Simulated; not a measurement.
# P2C3: from a guess to a relaxed structure, part 3 of 3

Aim: relax a trial structure of P2C3 and see where it ends.

DFT PBE, scalar-relativistic, plane waves, PAW.

## Step 6: Relaxation on the finer mesh

The end of the coarse run is made exact in the group found at a tolerance of 0.06 Å and reduced to its primitive cell.

Input file input.yaml:

```yaml
crystal:
  lattice:
    - [1.4427004146, 0.8329434728, 6.4677615618]
    - [-1.4427004146, 0.8329434728, 6.4677615618]
    - [0.0, -1.6658869455, 6.4677615618]
  atoms:
    - { symbol: P, position: [0.5930132788, 0.5930132788, 0.5930132788] }
    - { symbol: P, position: [0.4069867212, 0.4069867212, 0.4069867212] }
    - { symbol: C, position: [0.2217864192, 0.2217864192, 0.2217864192] }
    - { symbol: C, position: [0.7782135808, 0.7782135808, 0.7782135808] }
    - { symbol: C, position: [0.0, 0.0, 0.0] }
basis:
  ecutwfc: 420
kpoints:
  mp_grid: { grid: [18, 18, 18] }
hamiltonian:
  xc: pbe
scf:
  occupations: { method: gaussian, width: 0.1 }
output:
  forces: true
  stress: true
  eigenvalues: true
relax:
  adjacent_minimum: "off"
  f_tol: 0.01
  max_steps: 80
  cell: { stress_tol: 0.05 }
```

Launch:

```console
dft run input.yaml --threads 1 --pin off --max-ram 2560MiB --backend cpu --events-out ev --progress --plain --runs-dir out
```

Standard output:

```text
Warning: RAYON_NUM_THREADS=1 ignored (pool sized by the plan → 1); use --threads N
basis.fft_grid_basis auto: the FFT boxes are laid along the combinations [[1, 0, -1], [0, 1, -1], [0, 0, 1]] of the cell's own vectors, 2.885, 2.885 and 6.679 Å long. The dense box has 20×20×45 points. Along the cell's own vectors, as sized, it would have 45×45×45, 5.06 times as many. Of the 12 symmetry operations that the crystal satisfies within crystal.symmetry.tolerance (time reversal apart; of a slab, those that keep its plane) the dense box along the cell's own vectors carries 12, and the one as laid loses 8 of those. basis.fft_grid_basis: typed keeps the cell's own vectors: state it where this run's energies or levels are differenced outside the engine with another run's, or held beside a run that keeps those vectors.
Engine: dft, x86_64-unknown-linux-gnu
Pseudopotentials: kind: paw
Pseudopotential: P, paw, valence charge 5, recommended cutoff 420 eV (normal), P.paw
Pseudopotential: C, paw, valence charge 4, recommended cutoff 420 eV (normal), C.paw
Functional definition: PBE
  parameter kappa = 0.804
  parameter beta = 0.06672455060314922
  exchange = pbe_x(kappa = kappa, mu = beta*pi^2/3)
  correlation = pbe_c(beta = beta)
Crystal: 5 atoms, lattice volume = 46.633 Å³
Basis set: ecut = 420 eV, 915 PW (Γ), FFT grids on a1−a3, a2−a3, a3, exchange–correlation on 40×40×90 points (8 copies of the dense FFT grid, shifted against one another)
Bands: 16, of which v1, the nominal top of the filled ones, is band 11 counted from 1 (10 counted from 0)
Symmetry: 12 space group operations
Space group: R-3m (ITA 166), of the structure as read, at distance tolerance 3.6e-5 Å
k-points: 580 of 5832
Non-local potential: P, projectors of the file, l = 0: 2, l = 1: 2, l = 2: 2
Non-local potential: C, projectors of the file, l = 0: 2, l = 1: 2, l = 2: 1
PAW form: soft (Blöchl's): semilocal exchange-correlation on the pseudo side does not see the compensation charge
PAW one-centre angular grid: P, 110 points (default); XC on 64 Gauss nodes
PAW one-centre angular grid: C, 110 points (default); XC on 64 Gauss nodes
Initial density: superposition of atomic densities (neutral atoms: chi_scale 0, normalization atom), corrected by the library's trained network
Initial wavefunctions: pseudopotential atomic-orbital guess
Functional: x = pbe(κ = 0.804, μ = 0.2195149727645171), c = pbe(β = 0.06672455060314922)
SCF iter   1: F=—  HF=-2257.015244 eV  |F-HF|=—  |Δ(HF+E_count)|=         —  Δρ=9.22e-3  dr2=7.21e-2  ethr=1.77e-3  ⟨swp⟩=5.6  Hψ=56602  notcnv=0
preconditioner: auto → none  [metal: Δε(μ)=0.001 eV  Ē_g=11.276 eV  σ=0.100 eV  W_gap=0.01  n_scr=4 (ndim 8)  ℏωp=25.5 eV  f_vac=0.000  D(μ)=2.25/eV (n_scr^D=24)  sad-step TF]
SCF iter   2: F=—  HF=-2257.012881 eV  |F-HF|=—  |Δ(HF+E_count)|=   2.36e-3  Δρ=6.49e-3  dr2=4.25e-2  ethr=3.28e-4  ⟨swp⟩=1.0  Hψ=13920  notcnv=0
SCF iter   3: F=—  HF=-2257.008393 eV  |F-HF|=—  |Δ(HF+E_count)|=   4.49e-3  Δρ=1.81e-3  dr2=1.81e-3  ethr=1.93e-4  ⟨swp⟩=1.8  Hψ=10044  notcnv=0
SCF iter   4: F=—  HF=-2257.007978 eV  |F-HF|=—  |Δ(HF+E_count)|=   4.15e-4  Δρ=6.48e-4  dr2=8.72e-4  ethr=8.24e-6  ⟨swp⟩=2.3  Hψ=14040  notcnv=0
SCF iter   5: F=—  HF=-2257.007892 eV  |F-HF|=—  |Δ(HF+E_count)|=   8.57e-5  Δρ=1.80e-4  dr2=1.01e-5  ethr=3.97e-6  ⟨swp⟩=2.2  Hψ=12308  notcnv=0
SCF iter   6: F=—  HF=-2257.007920 eV  |F-HF|=—  |Δ(HF+E_count)|=   2.74e-5  Δρ=6.26e-5  dr2=1.52e-6  ethr=4.59e-8  ⟨swp⟩=2.1  Hψ=14295  notcnv=0
SCF iter   7: F=-2257.007920 eV  HF=-2257.007920 eV  |F-HF|=1.87e-8  |Δ(HF+E_count)|=   6.52e-7  Δρ=1.37e-5  dr2=7.90e-8  ethr=4.55e-10  ⟨swp⟩=5.7  Hψ=52050  notcnv=0
SCF 1 converged in 7 iterations: F = -2257.007920 eV  dr2 = 7.90e-8
relax step   1: F+E_penalty+E_count = -2257.00792034 eV  Δ(F+E_penalty+E_count) = +0.000e0 eV  max|allowed force component| = 1.453e-1 eV/Å  Δτ_max = 0.0000 Å  P = -0.435 GPa  Ω = 46.633 Å³  (7 SCF iters, dr2 threshold 1.00e-7 eV, accepted)
Crystal: 5 atoms, lattice volume = 47.013 Å³
Initial density: handed on by an earlier stage of this run
Initial wavefunctions: those handed on with the density
iter 1 solved again at ethr=1.00e-4 eV; its pass at ethr=3.10e-3 eV (dr2=2.20e-2 eV) is discarded
SCF iter   1: F=—  HF=-2257.013523 eV  |F-HF|=—  |Δ(HF+E_count)|=         —  Δρ=6.00e-3  dr2=2.24e-2  ethr=1.00e-4  ⟨swp⟩=1.0  Hψ=64326  notcnv=0
preconditioner: auto → none  [metal: Δε(μ)=0.002 eV  Ē_g=11.286 eV  σ=0.100 eV  W_gap=0.01  n_scr=4 (ndim 8)  ℏωp=25.4 eV  f_vac=0.000  D(μ)=2.39/eV (n_scr^D=30)]
SCF iter   2: F=—  HF=-2257.011263 eV  |F-HF|=—  |Δ(HF+E_count)|=   2.26e-3  Δρ=2.09e-3  dr2=3.11e-3  ethr=1.00e-4  ⟨swp⟩=2.3  Hψ=12819  notcnv=0
SCF iter   3: F=—  HF=-2257.010858 eV  |F-HF|=—  |Δ(HF+E_count)|=   4.05e-4  Δρ=1.33e-3  dr2=7.13e-4  ethr=1.41e-5  ⟨swp⟩=2.2  Hψ=13284  notcnv=0
SCF iter   4: F=—  HF=-2257.010844 eV  |F-HF|=—  |Δ(HF+E_count)|=   1.46e-5  Δρ=5.63e-4  dr2=1.20e-4  ethr=3.24e-6  ⟨swp⟩=1.0  Hψ=9280  notcnv=0
SCF iter   5: F=—  HF=-2257.010859 eV  |F-HF|=—  |Δ(HF+E_count)|=   1.57e-5  Δρ=1.16e-4  dr2=5.72e-6  ethr=5.47e-7  ⟨swp⟩=1.4  Hψ=10468  notcnv=0
SCF iter   6: F=-2257.010860 eV  HF=-2257.010860 eV  |F-HF|=1.04e-8  |Δ(HF+E_count)|=   5.45e-7  Δρ=1.14e-5  dr2=4.29e-8  ethr=2.27e-9  ⟨swp⟩=4.3  Hψ=48037  notcnv=0
SCF 2 converged in 6 iterations: F = -2257.010860 eV  dr2 = 4.29e-8
relax step   2: F+E_penalty+E_count = -2257.01085996 eV  Δ(F+E_penalty+E_count) = -2.940e-3 eV  max|allowed force component| = 2.379e-2 eV/Å  Δτ_max = 0.0307 Å  P = -0.616 GPa  Ω = 47.013 Å³  energy of the carried Pulay correction = -7.381e-4 eV  (6 SCF iters, dr2 threshold 5.00e-7 eV, accepted)
Crystal: 5 atoms, lattice volume = 46.749 Å³
iter 1 solved again at ethr=3.82e-6 eV; its pass at ethr=3.10e-3 eV (dr2=8.41e-4 eV) is discarded
SCF iter   1: F=—  HF=-2257.012552 eV  |F-HF|=—  |Δ(HF+E_count)|=         —  Δρ=1.53e-3  dr2=7.76e-4  ethr=3.82e-6  ⟨swp⟩=2.5  Hψ=63906  notcnv=0
preconditioner: auto → none  [metal: Δε(μ)=0.004 eV  Ē_g=11.302 eV  σ=0.100 eV  W_gap=0.02  n_scr=4 (ndim 8)  ℏωp=25.5 eV  f_vac=0.000  D(μ)=2.32/eV (n_scr^D=30)]
SCF iter   2: F=—  HF=-2257.012423 eV  |F-HF|=—  |Δ(HF+E_count)|=   1.29e-4  Δρ=6.04e-4  dr2=2.08e-4  ethr=3.53e-6  ⟨swp⟩=2.3  Hψ=14226  notcnv=0
SCF iter   3: F=—  HF=-2257.012434 eV  |F-HF|=—  |Δ(HF+E_count)|=   1.14e-5  Δρ=3.01e-4  dr2=3.89e-5  ethr=9.44e-7  ⟨swp⟩=2.3  Hψ=12317  notcnv=0
SCF iter   4: F=—  HF=-2257.012433 eV  |F-HF|=—  |Δ(HF+E_count)|=   1.66e-6  Δρ=6.24e-5  dr2=6.53e-7  ethr=1.77e-7  ⟨swp⟩=2.5  Hψ=14435  notcnv=0
iter 5 did not close the SCF: its close was put off for the readings that it lacked (scf_convergence_deferred on its scf_iter line)
SCF iter   5: F=-2257.012433 eV  HF=-2257.012433 eV  |F-HF|=2.56e-8  |Δ(HF+E_count)|=   4.47e-7  Δρ=7.96e-6  dr2=4.27e-8  ethr=2.97e-9  ⟨swp⟩=2.6  Hψ=15927  notcnv=0
SCF iter   6: F=-2257.012433 eV  HF=-2257.012433 eV  |F-HF|=7.55e-11  |Δ(HF+E_count)|=   3.00e-9  Δρ=9.34e-7  dr2=2.59e-10  ethr=1.94e-10  ⟨swp⟩=2.0  Hψ=29137  notcnv=0
SCF 3 converged in 6 iterations: F = -2257.012433 eV  dr2 = 2.59e-10
relax step   3: F+E_penalty+E_count = -2257.01243322 eV  Δ(F+E_penalty+E_count) = -1.573e-3 eV  max|allowed force component| = 5.625e-2 eV/Å  Δτ_max = 0.0092 Å  P = -0.226 GPa  Ω = 46.749 Å³  energy of the carried Pulay correction = -2.263e-4 eV  (6 SCF iters, dr2 threshold 5.00e-7 eV, accepted)
Crystal: 5 atoms, lattice volume = 46.608 Å³
iter 1 solved again at ethr=7.17e-7 eV; its pass at ethr=3.10e-3 eV (dr2=1.58e-4 eV) is discarded
SCF iter   1: F=—  HF=-2257.013022 eV  |F-HF|=—  |Δ(HF+E_count)|=         —  Δρ=6.29e-4  dr2=1.54e-4  ethr=7.17e-7  ⟨swp⟩=2.3  Hψ=58747  notcnv=0
preconditioner: auto → none  [metal: Δε(μ)=0.004 eV  Ē_g=11.319 eV  σ=0.100 eV  W_gap=0.02  n_scr=4 (ndim 8)  ℏωp=25.5 eV  f_vac=0.000  D(μ)=2.29/eV (n_scr^D=24)]
SCF iter   2: F=—  HF=-2257.013013 eV  |F-HF|=—  |Δ(HF+E_count)|=   9.50e-6  Δρ=2.38e-4  dr2=3.85e-5  ethr=7.00e-7  ⟨swp⟩=2.5  Hψ=15287  notcnv=0
SCF iter   3: F=—  HF=-2257.013011 eV  |F-HF|=—  |Δ(HF+E_count)|=   1.61e-6  Δρ=9.73e-5  dr2=9.66e-6  ethr=1.75e-7  ⟨swp⟩=2.2  Hψ=11659  notcnv=0
iter 4 did not close the SCF: its close was put off for the readings that it lacked (scf_convergence_deferred on its scf_iter line)
SCF iter   4: F=-2257.013010 eV  HF=-2257.013010 eV  |F-HF|=4.86e-8  |Δ(HF+E_count)|=   1.35e-6  Δρ=3.06e-5  dr2=1.87e-7  ethr=4.39e-8  ⟨swp⟩=2.6  Hψ=13670  notcnv=0
iter 5 did not close the SCF: its close was put off for the readings that it lacked (scf_convergence_deferred on its scf_iter line)
SCF iter   5: F=-2257.013010 eV  HF=-2257.013010 eV  |F-HF|=1.71e-9  |Δ(HF+E_count)|=   9.51e-8  Δρ=5.36e-6  dr2=6.64e-9  ethr=8.52e-10  ⟨swp⟩=2.5  Hψ=15401  notcnv=0
SCF iter   6: F=-2257.013010 eV  HF=-2257.013010 eV  |F-HF|=6.96e-11  |Δ(HF+E_count)|=   3.97e-9  Δρ=5.90e-7  dr2=7.32e-11  ethr=3.02e-11  ⟨swp⟩=1.5  Hψ=28874  notcnv=0
SCF 4 converged in 6 iterations: F = -2257.013010 eV  dr2 = 7.32e-11
relax step   4: F+E_penalty+E_count = -2257.01300999 eV  Δ(F+E_penalty+E_count) = -5.768e-4 eV  max|allowed force component| = 3.711e-2 eV/Å  Δτ_max = 0.0038 Å  P = +0.072 GPa  Ω = 46.608 Å³  energy of the carried Pulay correction = +4.884e-5 eV  (6 SCF iters, dr2 threshold 1.98e-7 eV, accepted)
Crystal: 5 atoms, lattice volume = 46.571 Å³
iter 1 solved again at ethr=8.98e-7 eV; its pass at ethr=3.10e-3 eV (dr2=1.97e-4 eV) is discarded
SCF iter   1: F=—  HF=-2257.013179 eV  |F-HF|=—  |Δ(HF+E_count)|=         —  Δρ=4.99e-4  dr2=2.00e-4  ethr=8.98e-7  ⟨swp⟩=1.5  Hψ=56295  notcnv=0
preconditioner: auto → none  [metal: Δε(μ)=0.002 eV  Ē_g=11.322 eV  σ=0.100 eV  W_gap=0.01  n_scr=4 (ndim 8)  ℏωp=25.5 eV  f_vac=0.000  D(μ)=2.30/eV (n_scr^D=24)]
SCF iter   2: F=—  HF=-2257.013159 eV  |F-HF|=—  |Δ(HF+E_count)|=   1.99e-5  Δρ=1.54e-4  dr2=1.24e-5  ethr=8.98e-7  ⟨swp⟩=1.0  Hψ=9291  notcnv=0
SCF iter   3: F=—  HF=-2257.013178 eV  |F-HF|=—  |Δ(HF+E_count)|=   1.85e-5  Δρ=7.20e-5  dr2=9.44e-6  ethr=5.65e-8  ⟨swp⟩=2.0  Hψ=13451  notcnv=0
SCF iter   4: F=—  HF=-2257.013177 eV  |F-HF|=—  |Δ(HF+E_count)|=   9.46e-7  Δρ=1.98e-5  dr2=1.20e-7  ethr=4.29e-8  ⟨swp⟩=1.2  Hψ=9817  notcnv=0
iter 5 did not close the SCF: its close was put off for the readings that it lacked (scf_convergence_deferred on its scf_iter line)
SCF iter   5: F=-2257.013177 eV  HF=-2257.013177 eV  |F-HF|=1.70e-9  |Δ(HF+E_count)|=   1.16e-8  Δρ=4.11e-6  dr2=5.42e-9  ethr=5.45e-10  ⟨swp⟩=2.3  Hψ=14878  notcnv=0
SCF iter   6: F=-2257.013177 eV  HF=-2257.013177 eV  |F-HF|=1.41e-10  |Δ(HF+E_count)|=   1.04e-9  Δρ=8.91e-7  dr2=1.13e-10  ethr=2.46e-11  ⟨swp⟩=1.4  Hψ=27507  notcnv=0
SCF 5 converged in 6 iterations: F = -2257.013177 eV  dr2 = 1.13e-10
relax step   5: F+E_penalty+E_count = -2257.01317674 eV  Δ(F+E_penalty+E_count) = -1.668e-4 eV  max|allowed force component| = 1.016e-2 eV/Å  Δτ_max = 0.0015 Å  P = +0.070 GPa  Ω = 46.571 Å³  energy of the carried Pulay correction = +1.226e-4 eV  (6 SCF iters, dr2 threshold 8.61e-8 eV, accepted)
Crystal: 5 atoms, lattice volume = 46.581 Å³
iter 1 solved again at ethr=1.18e-7 eV; its pass at ethr=3.10e-3 eV (dr2=2.59e-5 eV) is discarded
SCF iter   1: F=—  HF=-2257.013147 eV  |F-HF|=—  |Δ(HF+E_count)|=         —  Δρ=1.77e-4  dr2=2.56e-5  ethr=1.18e-7  ⟨swp⟩=1.2  Hψ=55784  notcnv=0
preconditioner: auto → none  [metal: Δε(μ)=0.003 eV  Ē_g=11.320 eV  σ=0.100 eV  W_gap=0.02  n_scr=4 (ndim 8)  ℏωp=25.5 eV  f_vac=0.000  D(μ)=2.30/eV (n_scr^D=24)]
SCF iter   2: F=—  HF=-2257.013165 eV  |F-HF|=—  |Δ(HF+E_count)|=   1.88e-5  Δρ=5.43e-5  dr2=1.36e-6  ethr=1.16e-7  ⟨swp⟩=1.9  Hψ=11967  notcnv=0
SCF iter   3: F=—  HF=-2257.013165 eV  |F-HF|=—  |Δ(HF+E_count)|=   1.52e-7  Δρ=2.80e-5  dr2=1.22e-6  ethr=6.18e-9  ⟨swp⟩=2.1  Hψ=13868  notcnv=0
iter 4 did not close the SCF: its close was put off for the readings that it lacked (scf_convergence_deferred on its scf_iter line)
SCF iter   4: F=-2257.013165 eV  HF=-2257.013165 eV  |F-HF|=2.92e-9  |Δ(HF+E_count)|=   1.22e-7  Δρ=6.84e-6  dr2=1.33e-8  ethr=5.52e-9  ⟨swp⟩=1.3  Hψ=10139  notcnv=0
iter 5 did not close the SCF: its close was put off for the readings that it lacked (scf_convergence_deferred on its scf_iter line)
SCF iter   5: F=-2257.013165 eV  HF=-2257.013165 eV  |F-HF|=5.59e-11  |Δ(HF+E_count)|=   1.60e-9  Δρ=1.18e-6  dr2=2.96e-10  ethr=6.02e-11  ⟨swp⟩=2.4  Hψ=15172  notcnv=0
SCF iter   6: F=-2257.013165 eV  HF=-2257.013165 eV  |F-HF|=1.73e-11  |Δ(HF+E_count)|=  1.28e-10  Δρ=2.38e-7  dr2=3.36e-11  ethr=1.35e-12  ⟨swp⟩=1.2  Hψ=27735  notcnv=0
SCF 6 converged in 6 iterations: F = -2257.013165 eV  dr2 = 3.36e-11
relax step   6: F+E_penalty+E_count = -2257.01316507 eV  Δ(F+E_penalty+E_count) = +1.167e-5 eV  max|allowed force component| = 2.392e-4 eV/Å  Δτ_max = 0.0006 Å  P = -0.000 GPa  Ω = 46.581 Å³  energy of the carried Pulay correction = +1.023e-4 eV  (6 SCF iters, dr2 threshold 1.72e-8 eV, accepted)
Initial wavefunctions: pseudopotential atomic-orbital guess (no wavefunctions were taken with the density)
iter 1 solved again at ethr=5.52e-7 eV; its pass at ethr=3.10e-3 eV (dr2=1.21e-4 eV) is discarded
SCF iter   1: F=—  HF=-2257.013050 eV  |F-HF|=—  |Δ(HF+E_count)|=         —  Δρ=1.26e-5  dr2=8.70e-9  ethr=5.52e-7  ⟨swp⟩=3.1  Hψ=80916  notcnv=0
eigensolver tolerance schedule: the retry pair's looser diagonalisation over-reported the residual by 13954.81 of it (diagonalisation noise at an unbounded share of the residual, at the tolerance the schedule requests for it); recorded, not acted on — ethr = c·dr2/N_el stays at c = 1.0e-1
SCF iter   2: F=—  HF=-2257.013071 eV  |F-HF|=—  |Δ(HF+E_count)|=   2.16e-5  Δρ=6.63e-6  dr2=1.99e-9  ethr=3.95e-11  ⟨swp⟩=3.1  Hψ=20724  notcnv=0
SCF iter   3: F=—  HF=-2257.013071 eV  |F-HF|=—  |Δ(HF+E_count)|=   2.00e-8  Δρ=9.09e-7  dr2=6.70e-10  ethr=9.06e-12  ⟨swp⟩=2.0  Hψ=15654  notcnv=0
SCF iter   4: F=—  HF=-2257.013071 eV  |F-HF|=—  |Δ(HF+E_count)|=  1.65e-10  Δρ=2.79e-7  dr2=7.56e-11  ethr=3.05e-12  ⟨swp⟩=2.4  Hψ=13275  notcnv=0
iter 5 did not close the SCF: its close was put off for the readings that it lacked (scf_convergence_deferred on its scf_iter line)
SCF iter   5: F=-2257.013071 eV  HF=-2257.013071 eV  |F-HF|=1.82e-12  |Δ(HF+E_count)|=  1.00e-11  Δρ=1.23e-7  dr2=4.42e-12  ethr=1.00e-12  ⟨swp⟩=1.0  Hψ=9281  notcnv=0
SCF iter   6: F=-2257.013071 eV  HF=-2257.013071 eV  |F-HF|=0.00e0  |Δ(HF+E_count)|=  1.36e-12  Δρ=2.10e-8  dr2=2.47e-13  ethr=1.00e-12  ⟨swp⟩=3.1  Hψ=30534  notcnv=0
SCF 7 converged in 6 iterations: F = -2257.013071 eV  dr2 = 2.47e-13
relax step   7: F+E_penalty+E_count = -2257.01307117 eV  Δ(F+E_penalty+E_count) = +9.390e-5 eV  max|allowed force component| = 1.863e-4 eV/Å  Δτ_max = 0.0000 Å  P = -0.001 GPa  Ω = 46.581 Å³  stress off target by 1.86e-2 GPa  SCF on the basis re-selected at this cell (its energy is not comparable with the rows above)  (6 SCF iters)
basis re-selected at this cell: Δ(F+E_penalty+E_count) = +9.390e-5 eV, ΔP = -0.001 GPa vs the last step (what re-selecting the basis moved, of the pressure what is left beyond the Pulay correction that the steps carried, after the strain that the cell walked since its last selection, with what the two solves' SCF thresholds leave and, on support functions, any second-order correction that the steps lacked; it is no measure of the basis error at this ecutwfc). This SCF's stress stands 1.86e-2 GPa from its target on what of the cell is left free (relax.cell.stress_tol is 5.00e-2 GPa) and its largest allowed force component is 1.86e-4 eV/Å (relax.f_tol is 1.00e-2 eV/Å): within both
SCF converged after 6 iterations
Free energy (F): -2257.013071 eV
Harris-Foulkes:  -2257.013071 eV  (|F-HF|=0.00e0)
Internal energy: -2257.001586 eV  (E = F + TS)
E sigma→0 (E₀):  -2257.007328 eV
Entropy (-TS):   -0.011485 eV (-2.297 meV/atom)
Fermi energy:    11.181852 eV
--- Per-component energies (eV) ---
  E_band       = 86.176024
  E_kinetic    = 411.520662
  E_local      = -282.834940  (includes V_loc(G=0)·N_el)
  E_nonlocal   = 146.043206
  E_hartree    = 73.547111
  E_xc         = -269.764593
  E_vxc        = -303.916390  (∫ρ·V_xc dr)
  E_paw        = -1433.553845  (= ΣΔE_a)
  E_vpaw       = -31.730763  (= ΣTr[D̂ρ^β])
  E_aug_tail   = 0.000022  (compensation charges beyond the density's cutoff)
  E_ewald      = -901.959208
  E_smearing   = -0.011485  (= −TS)
  E_closure    = 0.000000  (closes the sum)
  Σ components = -2257.013071   (vs F -2257.013071, Δ=0.00e0)
--- Forces (eV/Å), atoms counted from 1 ---
  atom   1  P      0.00000000    -0.00000000    -0.00018631
  atom   2  P     -0.00000000     0.00000000     0.00018631
  atom   3  C     -0.00000000    -0.00000000     0.00006291
  atom   4  C      0.00000000     0.00000000    -0.00006291
  atom   5  C      0.00000000     0.00000000     0.00000000
  max |Σ_I F_I| component: 3.70e-17 eV/Å
--- Stress (GPa, compression-positive) ---
        0.007858       0.000000       0.000000
        0.000000       0.007858      -0.000000
        0.000000      -0.000000      -0.018603
  P = ⅓ Tr σ = -0.0010 GPa (-0.010 kbar)
--- Band table (eV; the first three rows and the last of 580) ---
  k-point 0: bands = ["-7.4993", "-5.9544", "-1.5843", "5.0535", "7.1619", "9.2374", "9.2374", "9.4264", "9.4264", "11.2044", "11.2044", "13.6375", "15.6233", "15.6233", "16.3054", "16.9333"]
  k-point 1: bands = ["-7.4342", "-5.8930", "-1.5255", "5.0818", "7.2013", "8.7884", "9.0403", "9.0929", "9.3085", "11.0354", "11.3051", "13.6248", "15.1933", "15.8312", "16.5441", "17.3135"]
  k-point 2: bands = ["-7.2392", "-5.7092", "-1.3504", "5.1517", "7.2468", "7.7516", "8.2796", "8.6059", "8.9748", "10.5481", "11.4855", "13.5188", "14.4054", "16.3834", "16.9105", "17.6224"]
  k-point 579: bands = ["-7.2468", "-6.4427", "-0.6076", "2.7633", "9.3182", "9.3182", "9.3369", "9.3369", "10.6788", "11.1955", "11.1955", "11.3722", "15.8732", "15.8732", "16.5825", "16.6627"]
--- Relaxed structure (6 steps of the walk, 6 accepted, 1 SCFs on fresh bases) ---
  F+E_penalty+E_count = -2257.01307117 eV   max|allowed force component| = 1.863e-4 eV/Å   (the final SCF, on the basis selected at the relaxed cell)
  cell:  # Å, volume = 46.5811 Å³
    - [1.4443301843556755, 0.8338844207530608, 6.445932428662468]
    - [-1.4443301843556755, 0.8338844207530608, 6.445932428662468]
    - [-3.192013878153993e-34, -1.6677688414562903, 6.4459324286689155]
  atoms:
    - { symbol: P, position: [0.5939866189471013, 0.5939866189471013, 0.5939866189471014] }
    - { symbol: P, position: [0.40601338105289875, 0.40601338105289875, 0.40601338105289875] }
    - { symbol: C, position: [0.2226391626357352, 0.2226391626357352, 0.22263916263573524] }
    - { symbol: C, position: [0.777360837364265, 0.777360837364265, 0.7773608373642649] }
    - { symbol: C, position: [4.470179931109472e-20, 4.4701799311094774e-20, 4.470179931196289e-20] }
```

It took 2.7 min on 1 thread of Intel Xeon at 2.70GHz, shared host; peak memory 0.68 GiB.

The steps of the relaxation:

```csv
step,energy from step 1 (eV/cell),largest force component (eV/Å),pressure (GPa),volume (Å³)
1,0.0000,0.1453,-0.44,46.63
2,-0.0029,0.0238,-0.62,47.01
3,-0.0045,0.0563,-0.23,46.75
4,-0.0051,0.0371,0.07,46.61
5,-0.0053,0.0102,0.07,46.57
6,-0.0052,0.0002,0.00,46.58
7,-0.0052,0.0002,0.00,46.58
```

Step 1 is the start. Step 7 repeats the geometry before it on a plane-wave basis chosen anew for that cell, so its energy need not be comparable with the rows above.

Lengths and angles in the start's conventional setting:

|  | before | after | change |
| --- | --- | --- | --- |
| a (Å) | 2.885 | 2.889 | +0.1 % |
| b (Å) | 2.885 | 2.889 | +0.1 % |
| c (Å) | 19.403 | 19.338 | -0.3 % |
| volume (Å³/atom) | 9.33 | 9.32 | -0.1 % |
| shortest distance (Å) | 1.821 | 1.823 | +0.1 % |
| space group (0.01 Å) | R-3m | R-3m | same |

The run keeps the 12 symmetry operations of the start, so it could not have lowered the symmetry.

## Step 7: Summary of results

What follows sums up all 3 parts. Changes of volume or cell count from the first structure of part 1.

```
                              quantity                                                                        value
symmetry at the end (tolerance 0.05 Å)                                                   space group R-3m (No. 166)
                     conventional cell  a = 2.889 Å, b = 2.889 Å, c = 19.338 Å, α = 90.00°, β = 90.00°, γ = 120.00°
                                volume                                                                 9.32 Å³/atom
     energy over the elements, black P                                                                +1.43 eV/atom
                       gap on the mesh                                                                 none (metal)
```

The space group R-3m (No. 166) is kept, and the volume per atom shrinks by 42.7 % from the first guess. With a positive formation energy it can't be a ground state. No finished test with a distortion of lower symmetry is shown, so the end may be a saddle point. Other magnetic orders were not searched.
